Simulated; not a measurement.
# Cs2Be: from a guess to a relaxed structure, part 3 of 3

Where does this trial cell of Cs2Be go when cell and atoms are let free?

DFT PBE, scalar-relativistic, plane waves, PAW.

## 4. Relaxing again on a mesh for the new cell

The input, input.yaml:

```yaml
crystal:
  lattice:
    - [-4.2324271258, 4.2324271258, 5.9621756171]
    - [4.2324271258, -4.2324271258, 5.9621756171]
    - [4.2324271258, 4.2324271258, -5.9621756171]
  atoms:
    - { symbol: Cs, position: [0.375, 0.625, 0.75] }
    - { symbol: Cs, position: [0.375, 0.125, 0.75] }
    - { symbol: Cs, position: [0.875, 0.625, 0.25] }
    - { symbol: Cs, position: [0.375, 0.625, 0.25] }
    - { symbol: Be, position: [0.75, 0.25, 0.5] }
    - { symbol: Be, position: [0.0, 0.0, 0.0] }
basis:
  ecutwfc: 420
kpoints:
  mp_grid: { grid: [6, 6, 6] }
hamiltonian:
  xc: pbe
scf:
  occupations: { method: gaussian, width: 0.1 }
output:
  forces: true
  stress: true
  eigenvalues: true
relax:
  adjacent_minimum: "off"
  f_tol: 0.01
  max_steps: 80
  cell: { stress_tol: 0.05 }
```

The run is started by

```sh
dft run input.yaml --threads 1 --pin off --max-ram 2560MiB --backend cpu --events-out ev --progress --plain --runs-dir out
```

The program printed, cut to the lines that bear on the results:

```text
Warning: RAYON_NUM_THREADS=1 ignored (pool sized by the plan → 1); use --threads N
[...]
Pseudopotentials: kind: paw
Pseudopotential: Cs, paw, valence charge 9, recommended cutoff 420 eV (normal), Cs.paw
Pseudopotential: Be, paw, valence charge 2, recommended cutoff 420 eV (normal), Be.paw
Functional definition: PBE
[...]
Crystal: 6 atoms, lattice volume = 427.212 Å³
[...]
    - [4.2324271258, -4.2324271258, 5.9621756171]
    - [4.2324271258, 4.2324271258, -5.9621756171]
  atoms:
    - { symbol: Cs, position: [0.375, 0.625, 0.7499999999999999] }
    - { symbol: Cs, position: [0.37499999999999994, 0.12500000000000003, 0.7499999999999999] }
    - { symbol: Cs, position: [0.8749999999999998, 0.6249999999999998, 0.24999999999999997] }
    - { symbol: Cs, position: [0.3749999999999999, 0.625, 0.25000000000000006] }
    - { symbol: Be, position: [0.7499999999999999, 0.25, 0.49999999999999994] }
    - { symbol: Be, position: [0.0, 0.0, 0.0] }
```

Run time: 27 s. Hardware: 1 thread of AMD EPYC 9R14 (Zen 4), shared host; peak memory 0.76 GiB.

Relaxation path:

```
step  E - E(step 1) (eV/cell)  largest force component (eV/Å)  pressure (GPa)  volume (Å³)
   1                   0.0000                          0.0000            0.02       427.21
   2                   0.0000                          0.0000            0.02       427.21
```

Step 1 is the start. Step 2 repeats the geometry before it on a plane-wave basis chosen anew for that cell, so its energy need not be comparable with the rows above.

Lengths and angles in the start's conventional setting:

|  | before | after | change |
| --- | --- | --- | --- |
| a (Å) | 8.465 | 8.465 | 0.0 % |
| b (Å) | 8.465 | 8.465 | 0.0 % |
| c (Å) | 11.924 | 11.924 | 0.0 % |
| volume (Å³/atom) | 71.20 | 71.20 | 0.0 % |
| shortest distance (Å) | 4.224 | 4.224 | 0.0 % |
| space group (0.01 Å) | I4_1/amd | I4_1/amd | same |

The run keeps the 16 symmetry operations of the start, so it could not have lowered the symmetry.

## 5. Outcome

This closing draws on all 3 parts. Changes of volume or cell count from the first structure of part 1.

| quantity | value |
| --- | --- |
| symmetry at the end (tolerance 0.05 Å) | space group I4_1/amd (No. 141) |
| conventional cell | a = 8.465 Å, b = 8.465 Å, c = 11.924 Å, α = 90.00°, β = 90.00°, γ = 90.00° |
| volume | 71.20 Å³/atom |
| energy over the elements | +1.22 eV/atom |
| gap on the mesh | none (metal) |

**Reading.** The space group I4_1/amd (No. 141) is kept, and the volume per atom grows by 93.3 % from the first guess. With a positive formation energy it can't be a ground state. No finished test with a distortion of lower symmetry is shown, so the end may be a saddle point.
